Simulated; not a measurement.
# CH3Cl2Sc: a spread of methods and bases

How do the results and run time of CH3Cl2Sc respond when the settings are drawn wide?

The runs use an electronic-structure code, Gaussian basis; the settings change from run to run.

**1. The relaxed structure**

An earlier PBE0-D4 in a triple-zeta def2 set relaxation fixed the geometry.

SMILES `[CH3][Sc]([Cl])[Cl]`, 7 atoms, charge 0, spin multiplicity 1.

Atoms are counted from 1 here; the program's logs count them from 0.

Bond lengths: C1–Sc2 2.140 Å, C1–H5 1.096 Å, C1–H6 1.096 Å, C1–H7 1.099 Å, Sc2–Cl3 2.292 Å, Sc2–Cl4 2.292 Å. Angles: Sc2–C1–H5 111.7°, Sc2–C1–H6 112.1°, Sc2–C1–H7 110.2°, H5–C1–H6 108.5°, H5–C1–H7 106.9°, H6–C1–H7 107.2°, C1–Sc2–Cl3 116.0°, C1–Sc2–Cl4 115.7°, Cl3–Sc2–Cl4 128.3°.

Geometry (Å):

```
atom    x (Å)    y (Å)    z (Å)
  C1  -0.2048   1.0110  -0.0074
 Sc2   0.2111  -1.0875   0.0289
 Cl3   2.0390  -1.7283   1.2550
 Cl4  -1.2147  -2.4040  -1.1908
  H5  -1.2819   1.2101  -0.0566
  H6   0.2047   1.5277   0.8681
  H7   0.2465   1.4710  -0.8973
```

**2. B3LYP/def2-TZVPD**

Set apart from the defaults: D3(BJ) dispersion, relativity set to none, the search for lower states set to off.

File in.yaml:

```yaml
crystal:
  periodic: [false, false, false]
  atoms:
    - {symbol: C, position_ang: [-0.204780, 1.011028, -0.007393]}
    - {symbol: Sc, position_ang: [0.211149, -1.087485, 0.028931]}
    - {symbol: Cl, position_ang: [2.039011, -1.728271, 1.255026]}
    - {symbol: Cl, position_ang: [-1.214702, -2.403997, -1.190752]}
    - {symbol: H, position_ang: [-1.281916, 1.210080, -0.056609]}
    - {symbol: H, position_ang: [0.204747, 1.527670, 0.868115]}
    - {symbol: H, position_ang: [0.246490, 1.470975, -0.897328]}
basis:
  gaussian: {orbitals: def2-TZVPD}
hamiltonian: {xc: {name: B3LYP}, dispersion: d3bj, pseudopotentials: {relativity: none}}
scf: {lower_state_search: off}
output: {forces: true}
```

The run is started by

```sh
$ dft run in.yaml --threads 4 --pin off --events-out ev --progress --plain --max-ram 10444MiB
```

Output, cut to the lines that bear on the results:

```text
Functional definition: B3LYP
  name "B3LYP"
  cite "Stephens, Devlin, Chabalowski & Frisch, J. Phys. Chem. 98, 11623 (1994) doi:10.1021/j100096a001"
  cite "Becke, Phys. Rev. A 38, 3098 (1988) doi:10.1103/PhysRevA.38.3098"
  cite "Lee, Yang & Parr, Phys. Rev. B 37, 785 (1988) doi:10.1103/PhysRevB.37.785"
  cite "Vosko, Wilk & Nusair, Can. J. Phys. 58, 1200 (1980) doi:10.1139/p80-159"
[...]
1476 factors; their error is unknown
[...]
mean field -46838.31548631 eV, -1721.2763459714 hartree, gradient 5.2e-6 eV, S^2 0.000000; 0 other end points of the search recorded, 0 dependent functions left out
[...]
reference -46838.31580325 eV, -1721.2763576186 hartree; 32, 32 occupied and 172, 172 virtual orbitals, 1476 factors
Total energy: -46838.61946971 eV, -1721.2875171553 hartree
Atom 0 at    -0.204780     1.011028    -0.007393 Å, force    -0.043436     0.186206     0.011865 eV/Å
Atom 1 at     0.211149    -1.087485     0.028931 Å, force    -0.006910     0.025336     0.002459 eV/Å
Atom 2 at     2.039011    -1.728271     1.255026 Å, force     0.165063    -0.054136     0.109427 eV/Å
Atom 3 at    -1.214702    -2.403997    -1.190752 Å, force    -0.128853    -0.115315    -0.111591 eV/Å
Atom 4 at    -1.281916     1.210080    -0.056609 Å, force     0.024003    -0.009815    -0.000562 eV/Å
Atom 5 at     0.204747     1.527670     0.868115 Å, force    -0.007198    -0.016261    -0.020980 eV/Å
Atom 6 at     0.246490     1.470975    -0.897328 Å, force    -0.002668    -0.016014     0.009382 eV/Å
Dipole moment:    -0.063982     0.291152     0.004251 e Å
Checks for a lower state left out: stability, starts, cluster_reference, orbital_swaps, neighbouring_geometries, increment
```

Wall time 2.2 s (4 threads of Intel Xeon Platinum 8488C, shared host); peak memory 0.62 GiB.

Largest force 0.206 eV/Å, dipole 1.43 D.

**3. r2SCANh/cc-pVTZ**

Set apart from the defaults: unrestricted orbitals, finite nuclei, D3(BJ) dispersion, high accuracy.

Edit in.yaml of step 2 so:

```diff
@@ -11,5 +11,6 @@
 basis:
-  gaussian: {orbitals: def2-TZVPD}
-hamiltonian: {xc: {name: B3LYP}, dispersion: d3bj, pseudopotentials: {relativity: none}}
-scf: {lower_state_search: off}
+  gaussian: {orbitals: cc-pVTZ, nuclear_model: gaussian}
+magnetization: {spin_polarized: true, initial_magnetization: 0}
+hamiltonian: {xc: {name: r2SCANh}, dispersion: d3bj}
+accuracy: high
 output: {forces: true}
```

Same command.

Output, cut to the lines that bear on the results:

```text
Warning: the engine holds no damping parameters fitted to this dispersion correction and functional, so the run takes those fitted to r2scanh beside the three-body term, which d3bj leaves out (hamiltonian.dispersion, under Limitations)
Functional definition: r2SCANh
  name "r2SCANh"
  cite "Bursch, Neugebauer, Ehlert & Grimme, J. Chem. Phys. 156, 134105 (2022) doi:10.1063/5.0086040"
  cite "Furness, Kaplan, Ning, Perdew & Sun, J. Phys. Chem. Lett. 11, 8208 (2020) doi:10.1021/acs.jpclett.0c02405"
  cite "Furness, Kaplan, Ning, Perdew & Sun, J. Phys. Chem. Lett. 11, 9248 (2020) doi:10.1021/acs.jpclett.0c03077"
  parent r2scan
[...]
3562 factors; integrals over basis functions are off by at most 4.1e-9 eV
[...]
mean field -46834.17339951 eV, -1721.1241270889 hartree, gradient 3.0e-8 eV, S^2 0.000000; 0 other end points of the search recorded, 0 dependent functions left out
[...]
reference -46834.17340642 eV, -1721.1241273429 hartree; 32, 32 occupied and 176, 176 virtual orbitals, 3562 factors
Total energy: -46834.22519775 eV, -1721.1260306391 hartree
Atom 0 at    -0.204780     1.011028    -0.007393 Å, force    -0.021304     0.083860     0.008986 eV/Å
Atom 1 at     0.211149    -1.087485     0.028931 Å, force    -0.016589     0.073563     0.001583 eV/Å
Atom 2 at     2.039011    -1.728271     1.255026 Å, force     0.082986    -0.028564     0.053160 eV/Å
Atom 3 at    -1.214702    -2.403997    -1.190752 Å, force    -0.062855    -0.058589    -0.056563 eV/Å
Atom 4 at    -1.281916     1.210080    -0.056609 Å, force     0.080496    -0.008017     0.001328 eV/Å
Atom 5 at     0.204747     1.527670     0.868115 Å, force    -0.031573    -0.031188    -0.068743 eV/Å
Atom 6 at     0.246490     1.470975    -0.897328 Å, force    -0.031161    -0.031066     0.060247 eV/Å
Dipole moment:    -0.066907     0.305611     0.003773 e Å
```

Run time: 26 s. Hardware: 4 threads of Intel Xeon Platinum 8488C, shared host; peak memory 1.9 GiB.

Largest force 0.103 eV/Å, dipole 1.50 D, ⟨S²⟩ 0.000.

**4. rPW86-PBE/def2-TZVPP**

Options: coordinates scaled by 1.25, finite nuclei, relativity set to none, high accuracy, the search for lower states set to off.

File in.yaml:

```yaml
crystal:
  periodic: [false, false, false]
  atoms:
    - {symbol: C, position_ang: [-0.255975, 1.263785, -0.009241]}
    - {symbol: Sc, position_ang: [0.263937, -1.359357, 0.036164]}
    - {symbol: Cl, position_ang: [2.548764, -2.160338, 1.568783]}
    - {symbol: Cl, position_ang: [-1.518378, -3.004997, -1.488440]}
    - {symbol: H, position_ang: [-1.602395, 1.512600, -0.070761]}
    - {symbol: H, position_ang: [0.255934, 1.909587, 1.085143]}
    - {symbol: H, position_ang: [0.308112, 1.838719, -1.121660]}
basis:
  gaussian: {orbitals: def2-TZVPP, nuclear_model: gaussian}
hamiltonian: {xc: {name: rPW86-PBE}, pseudopotentials: {relativity: none}}
accuracy: high
scf: {lower_state_search: off}
output: {forces: true}
```

Same command.

Output, cut to the lines that bear on the results:

```text
Functional definition: rPW86-PBE
  name "rPW86-PBE"
  cite "Murray, Lee & Langreth, J. Chem. Theory Comput. 5, 2754 (2009) doi:10.1021/ct900365q"
  cite "Perdew, Burke & Ernzerhof, Phys. Rev. Lett. 77, 3865 (1996) doi:10.1103/PhysRevLett.77.3865"
  parent pbe
[...]
3587 factors; integrals over basis functions are off by at most 1.7e-8 eV
[...]
mean field -46868.81789298 eV, -1722.3972887414 hartree, gradient 2.6e-8 eV, S^2 0.000000; 0 other end points of the search recorded, 0 dependent functions left out
[...]
reference -46868.81790947 eV, -1722.3972893471 hartree; 32, 32 occupied and 189, 189 virtual orbitals, 3587 factors
Total energy: -46868.81790947 eV, -1722.3972893471 hartree
Atom 0 at    -0.255975     1.263785    -0.009241 Å, force    -0.331306     1.916518    -0.162457 eV/Å
Atom 1 at     0.263937    -1.359357     0.036164 Å, force    -0.010981     0.133248    -0.034575 eV/Å
Atom 2 at     2.548764    -2.160338     1.568783 Å, force    -2.126025     0.758174    -1.423178 eV/Å
Atom 3 at    -1.518378    -3.004997    -1.488440 Å, force     1.653412     1.542715     1.417749 eV/Å
Atom 4 at    -1.602395     1.512600    -0.070761 Å, force     4.097234    -0.720146     0.195342 eV/Å
Atom 5 at     0.255934     1.909587     1.085143 Å, force    -1.577884    -1.937591    -3.343083 eV/Å
Atom 6 at     0.308112     1.838719    -1.121660 Å, force    -1.704450    -1.692917     3.350204 eV/Å
Dipole moment:    -0.103709     0.476856     0.007165 e Å
Checks for a lower state left out: stability, starts, cluster_reference, orbital_swaps, neighbouring_geometries, increment
```

It took 10 s on 4 threads of Intel Xeon Platinum 8488C, shared host; peak memory 0.86 GiB.

Largest force 4.174 eV/Å, dipole 2.34 D.

**5. HSE06/cc-pVDZ**

Set apart from the defaults: charge +1, multiplicity 2, finite nuclei, D3(BJ) dispersion.

File in.yaml:

```yaml
crystal:
  periodic: [false, false, false]
  atoms:
    - {symbol: C, position_ang: [-0.204780, 1.011028, -0.007393]}
    - {symbol: Sc, position_ang: [0.211149, -1.087485, 0.028931]}
    - {symbol: Cl, position_ang: [2.039011, -1.728271, 1.255026]}
    - {symbol: Cl, position_ang: [-1.214702, -2.403997, -1.190752]}
    - {symbol: H, position_ang: [-1.281916, 1.210080, -0.056609]}
    - {symbol: H, position_ang: [0.204747, 1.527670, 0.868115]}
    - {symbol: H, position_ang: [0.246490, 1.470975, -0.897328]}
basis:
  gaussian: {orbitals: cc-pVDZ, nuclear_model: gaussian}
total_charge: 1
magnetization: {spin_polarized: true, initial_magnetization: 1}
hamiltonian: {xc: {name: HSE06}, dispersion: d3bj}
output: {forces: true}
```

Launched as before.

Output, cut to the lines that bear on the results:

```text
Functional definition: HSE06
  name "HSE06"
  cite "Heyd, Scuseria & Ernzerhof, J. Chem. Phys. 118, 8207 (2003) doi:10.1063/1.1564060"
  cite "Krukau, Vydrov, Izmaylov & Scuseria, J. Chem. Phys. 125, 224106 (2006) doi:10.1063/1.2404663"
  cite "Heyd & Scuseria, J. Chem. Phys. 120, 7274 (2004) doi:10.1063/1.1668634"
  cite "Ernzerhof & Perdew, J. Chem. Phys. 109, 3313 (1998) doi:10.1063/1.476928"
  cite "Perdew, Burke & Ernzerhof, Phys. Rev. Lett. 77, 3865 (1996) doi:10.1103/PhysRevLett.77.3865"
  parent pbe
[...]
  # The whole range is PBE's own exchange, as in plane waves. The composition of these papers is wPBEh.
[...]
1115 factors; integrals over basis functions are off by at most 1.3e-3 eV
99 factors; integrals over basis functions are off by at most 1.0e-6 eV
[...]
mean field -46810.94132576 eV, -1720.2703641260 hartree, gradient 4.0e-5 eV, S^2 0.753949; 6 other end points of the search recorded, 0 dependent functions left out
[...]
reference -46810.94141984 eV, -1720.2703675833 hartree; 32, 31 occupied and 76, 77 virtual orbitals, 1115 factors
Total energy: -46811.07466615 eV, -1720.2752642950 hartree
Atom 0 at    -0.204780     1.011028    -0.007393 Å, force    -0.825159     4.291989    -0.145698 eV/Å
Atom 1 at     0.211149    -1.087485     0.028931 Å, force     0.517121    -2.577595     0.032702 eV/Å
Atom 2 at     2.039011    -1.728271     1.255026 Å, force    -0.940138     0.255403    -0.645283 eV/Å
Atom 3 at    -1.214702    -2.403997    -1.190752 Å, force     0.765684     0.611823     0.637186 eV/Å
Atom 4 at    -1.281916     1.210080    -0.056609 Å, force    -0.610241    -1.005685     0.010583 eV/Å
Atom 5 at     0.204747     1.527670     0.868115 Å, force     0.536359    -0.758808     0.726889 eV/Å
Atom 6 at     0.246490     1.470975    -0.897328 Å, force     0.556375    -0.817129    -0.616380 eV/Å
Dipole moment:    -0.296044     1.462437    -0.015249 e Å
```

It took 5.5 s on 4 threads of Intel Xeon Platinum 8488C, shared host; peak memory 0.57 GiB.

Largest force 4.373 eV/Å, ⟨S²⟩ 0.754.

(Continued in part 2 of 2.)
